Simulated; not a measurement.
# ClH₅N₂OTi: reading failed and doubtful runs

Aim: try 4 inputs for ClH₅N₂OTi as typed, read how each ends, and find what has to change.

The runs use an electronic-structure code, Gaussian basis; the settings change from run to run.

## (1) The relaxed structure

The geometry comes from an earlier relaxation with PBE0-D4 in a triple-zeta def2 set; it is a stationary point, not always the lowest conformer.

SMILES `[NH2][Ti]([NH2])([OH])[Cl]`, 10 atoms, charge 0, spin multiplicity 1.

Atoms are counted from 1 here; the program's logs count them from 0.

Bond lengths: N1–Ti2 1.867 Å, N1–H6 1.011 Å, N1–H7 1.010 Å, Ti2–N3 1.872 Å, Ti2–O4 1.786 Å, Ti2–Cl5 2.234 Å, N3–H8 1.011 Å, N3–H9 1.009 Å, O4–H10 0.958 Å. Angles: Ti2–N1–H6 123.5°, Ti2–N1–H7 125.5°, H6–N1–H7 110.5°, N1–Ti2–N3 107.9°, N1–Ti2–O4 110.6°, N1–Ti2–Cl5 109.2°, N3–Ti2–O4 109.4°, N3–Ti2–Cl5 109.7°, O4–Ti2–Cl5 110.0°, Ti2–N3–H8 122.9°, Ti2–N3–H9 126.4°, H8–N3–H9 110.5°, Ti2–O4–H10 134.4°.

Geometry (Å):

```xyz
10
ClH5N2OTi
N    -1.5213   -0.0990   -0.6660
Ti    0.1587    0.3421    0.0185
N     0.6567   -0.9982    1.2270
O     1.3665    0.4381   -1.2931
Cl    0.0268    2.3035    1.0798
H    -2.3838    0.0250   -0.1524
H    -1.7137   -0.3653   -1.6213
H     1.6155   -1.1596    1.5037
H     0.0489   -1.6937    1.6333
H     1.8287    1.1563   -1.7266
```

## (2) Input 1

Input file in.yaml:

```yaml
crystal:
  periodic: [false, false, false]
  atoms:
    - {symbol: N, position_ang: [-1.566134, -0.132322, -0.699329]}
    - {symbol: Ti, position_ang: [0.182925, 0.291131, -0.016264]}
    - {symbol: N, position_ang: [0.665098, -1.005220, 1.245611]}
    - {symbol: O, position_ang: [1.366566, 0.402559, -1.278610]}
    - {symbol: Cl, position_ang: [0.052158, 2.359163, 1.050851]}
    - {symbol: H, position_ang: [-2.427551, 0.029809, -0.133414]}
    - {symbol: H, position_ang: [-1.677152, -0.344694, -1.590376]}
    - {symbol: H, position_ang: [1.601702, -1.169650, 1.465696]}
    - {symbol: H, position_ang: [0.002303, -1.719662, 1.646715]}
    - {symbol: H, position_ang: [1.861538, 1.198751, -1.727798]}
basis:
  gaussian: {orbitals: def2-SVP, fitting: {mean_field: cc-pVTZ-jkfit}}
hamiltonian: {xc: {name: SVWN5}}
scf: {lower_state_search: full}
output: {forces: true}
```

Started as:

```
dft run in.yaml --threads 4 --pin off --events-out ev --progress --plain --max-ram 10444MiB
```

Standard output:

```text
Functional definition: SVWN5
  name "SVWN5"
  cite "Dirac, Proc. Camb. Phil. Soc. 26, 376 (1930) doi:10.1017/S0305004100016108"
  cite "Slater, Phys. Rev. 81, 385 (1951) doi:10.1103/PhysRev.81.385"
  cite "Vosko, Wilk & Nusair, Can. J. Phys. 58, 1200 (1980) doi:10.1139/p80-159"
  exchange = slater_x
  correlation = vwn5_c
Error: <dir> the basis set cc-pVTZ-JKFIT has no functions for Ti
```

It took 0.05 s on 4 threads of Intel Xeon Platinum 8488C, shared host.

What is wrong: The program refused the input. The fitting set named has no entry for an element of this molecule. Cure: leave the fitting key out, or name a set that covers all elements and suits the basis. Its coordinates are also moved off the relaxed structure.

## (3) Input 2

Input file in.yaml:

```yaml
crystal:
  periodic: [false, false, false]
  atoms:
    - {symbol: N, position_ang: [-1.399617, -0.091106, -0.612713]}
    - {symbol: Ti, position_ang: [0.146045, 0.314731, 0.017017]}
    - {symbol: N, position_ang: [0.604124, -0.918327, 1.128796]}
    - {symbol: O, position_ang: [1.257188, 0.403012, -1.189694]}
    - {symbol: Cl, position_ang: [0.024673, 2.119177, 0.993431]}
    - {symbol: H, position_ang: [-2.193057, 0.023033, -0.140196]}
    - {symbol: H, position_ang: [-1.576562, -0.336087, -1.491565]}
    - {symbol: H, position_ang: [1.486301, -1.066851, 1.383450]}
    - {symbol: H, position_ang: [0.045023, -1.558195, 1.502633]}
    - {symbol: H, position_ang: [1.682425, 1.063783, -1.588492]}
basis:
  gaussian: {orbitals: x2c-TZVPPall, nuclear_model: gaussian}
magnetization: {spin_polarized: true, initial_magnetization: 8}
hamiltonian: {xc: {name: SPW92}}
```

The command is unchanged.

Standard output (excerpt; [...] marks lines left out):

```text
Functional definition: SPW92
  name "SPW92"
  cite "Dirac, Proc. Camb. Phil. Soc. 26, 376 (1930) doi:10.1017/S0305004100016108"
  cite "Slater, Phys. Rev. 81, 385 (1951) doi:10.1103/PhysRev.81.385"
  cite "Perdew & Wang, Phys. Rev. B 45, 13244 (1992) doi:10.1103/PhysRevB.45.13244"
[...]
1486 factors; their error is unknown
[...]
mean field -40749.22832435 eV, -1497.5065201010 hartree, gradient 2.6e-6 eV, S^2 20.004055; 10 other end points of the search recorded, 0 dependent functions left out
reference -40749.22837155 eV, -1497.5065218354 hartree; 37, 29 occupied and 232, 240 virtual orbitals, 1486 factors
Total energy: -40749.22837155 eV, -1497.5065218354 hartree
Relativity: scalar
```

It took 20 s on 4 threads of Intel Xeon Platinum 8488C, shared host; peak memory 1.1 GiB.

**Diagnosis.** It ended without an error, which proves nothing about the input. The spin is set far too high for this molecule. Its coordinates are also moved off the relaxed structure (shortest distance 0.88 Å, against 0.96 Å), and have to be restored too. It asks for 8 unpaired electrons; the ground state has 0. Its energy belongs to an excited spin state, not the ground state. Fix: set initial_magnetization back to that of the ground state.

## (4) Input 3

Input file in.yaml:

```yaml
crystal:
  periodic: [true, true, true]
  atoms:
    - {symbol: N, position_ang: [-1.811490, -0.324943, -0.427158]}
    - {symbol: Ti, position_ang: [0.051284, 0.314113, -0.041508]}
    - {symbol: N, position_ang: [0.596079, -0.749252, 1.218656]}
    - {symbol: O, position_ang: [1.463861, 0.143128, -1.088971]}
    - {symbol: Cl, position_ang: [0.027292, 2.158671, 1.188952]}
    - {symbol: H, position_ang: [-2.797350, -0.100413, -0.280219]}
    - {symbol: H, position_ang: [-1.651078, -0.264225, -1.562968]}
    - {symbol: H, position_ang: [1.636520, -1.054341, 1.638603]}
    - {symbol: H, position_ang: [-0.117111, -1.573853, 1.828544]}
    - {symbol: H, position_ang: [2.001680, 1.069327, -1.805619]}
basis:
  gaussian: {orbitals: x2c-TZVPPall, fitting: {mean_field: def2-universal-jkfit}}
total_charge: 1
magnetization: {spin_polarized: true, initial_magnetization: 1}
hamiltonian: {xc: {name: r2SCAN0}, dispersion: d3bj}
accuracy: high
scf: {lower_state_search: light}
output: {forces: true}
```

Same command.

Standard output:

```text
Error: YAML parse error: error: line 2 column 3: crystal: missing field `lattice` (a structure is typed as `lattice` and `atoms`, a molecule's as `atoms` in Å alone, or read from a run's directory, `checkpoint`)
 --> <input>:2:3
  |
1 | crystal:
2 |   periodic: [true, true, true]
  |   ^ crystal: missing field `lattice` (a structure is typed as `lattice` and `atoms`, a molecule's as `atoms` in Å alone, or read from a run's directory, `checkpoint`)
3 |   atoms:
4 |     - {symbol: N, position_ang: [-1.811490, -0.324943, -0.427158]}
  |
```

It took 0.05 s on 4 threads of Intel Xeon Platinum 8488C, shared host.

What is wrong: Refused before any calculation. The molecule is marked periodic without a cell. It also asks for charge 1 and multiplicity 2, another species or state than the molecule above. Its coordinates are also moved off the relaxed structure (shortest distance 1.02 Å, against 0.96 Å), and have to be restored too. Fix: set periodic to false, or give a lattice, and set charge and spin to those of the species named.

## (5) Input 4

Input file in.yaml:

```yaml
crystal:
  periodic: [false, false, false]
  atoms:
    - {symbol: N, position_ang: [-0.918901, -0.086512, -0.492122]}
    - {symbol: Ti, position_ang: [0.128489, 0.230534, -0.006398]}
    - {symbol: N, position_ang: [0.369264, -0.666659, 0.686265]}
    - {symbol: O, position_ang: [0.799003, 0.264285, -0.790474]}
    - {symbol: Cl, position_ang: [0.024164, 1.591354, 0.748226]}
    - {symbol: H, position_ang: [-1.425934, 0.005851, -0.092907]}
    - {symbol: H, position_ang: [-1.026304, -0.222656, -1.154056]}
    - {symbol: H, position_ang: [0.998462, -0.845462, 1.002309]}
    - {symbol: H, position_ang: [0.028305, -1.194145, 0.984189]}
    - {symbol: H, position_ang: [1.284482, 0.717004, -1.195670]}
basis:
  gaussian: {orbitals: cc-pVTZ}
total_charge: 1
magnetization: {spin_polarized: true, initial_magnetization: 1}
hamiltonian: {xc: {name: B97M-V}}
accuracy: high
```

Same command.

Standard output (excerpt; [...] marks lines left out):

```text
Functional definition: B97M-V
  name "B97M-V"
  cite "Mardirossian & Head-Gordon, J. Chem. Phys. 142, 074111 (2015) doi:10.1063/1.4907719"
  cite "Becke, J. Chem. Phys. 107, 8554 (1997) doi:10.1063/1.475007"
  cite "Vydrov & Van Voorhis, J. Chem. Phys. 133, 244103 (2010) doi:10.1063/1.3521275"
  # Of w^i u^j: cxij and so on, Table III.
[...]
  gx(w, u) = cx00 + cx01*u + cx02*u^2 + (cx10 + cx11*u)*w
  gss(w, u) = css00 + css02*u^2 + css10*w + (css32*w^3 + css42*w^4)*u^2
  gos(w, u) = cos00 + cos01*u + cos03*u^3 + cos10*w + cos32*w^3*u^2
[...]
      + integral(e_c_pw_mod_opposite_spin*gos(b97_w_opposite, b97_u_opposite)) + vv10(b, c)
4405 factors; integrals over basis functions are off by at most 3.7e-9 eV
[...]
mean field -40638.71476091 eV, -1493.4452215532 hartree, gradient 3.6e-8 eV, S^2 0.751955; 2 other end points of the search recorded, 0 dependent functions left out
reference -40638.71477199 eV, -1493.4452219605 hartree; 33, 32 occupied and 229, 230 virtual orbitals, 4405 factors
Total energy: -40638.71477199 eV, -1493.4452219605 hartree
```

Run time: 77 s. Hardware: 4 threads of Intel Xeon Platinum 8488C, shared host; peak memory 3.2 GiB.

What is wrong: It ended without an error, which proves nothing about the input. The geometry is squeezed well below its size. The shortest distance is 0.65 Å (N1–H6), against 0.96 Å in the relaxed molecule. It also asks for charge 1 and multiplicity 2, another species or state than the molecule above. Its coordinates are also moved off the relaxed structure (shortest distance 0.65 Å, against 0.96 Å), and have to be restored too. Its energy is no property of the relaxed molecule. To mend it, use the relaxed coordinates, and set charge and spin to those of the species named.

## (6) How the tries ended

```tsv
input	level	ended	cause	time
1	SVWN5/def2-SVP	refused	the fitting set named has no entry for an element of this molecule	0.05 s
2	SPW92/x2c-TZVPPall	converged	the spin is set far too high for this molecule	20 s
3	r2SCAN0/x2c-TZVPPall	refused	the molecule is marked periodic without a cell	0.05 s
4	B97M-V/cc-pVTZ	converged	the geometry is squeezed well below its size	77 s
```

In words: 2 refused, 2 converged. A refusal costs next to no computing time. The dangerous case is the input that converges on a wrong geometry, charge, spin, basis or grid: often only a look at the input shows it.
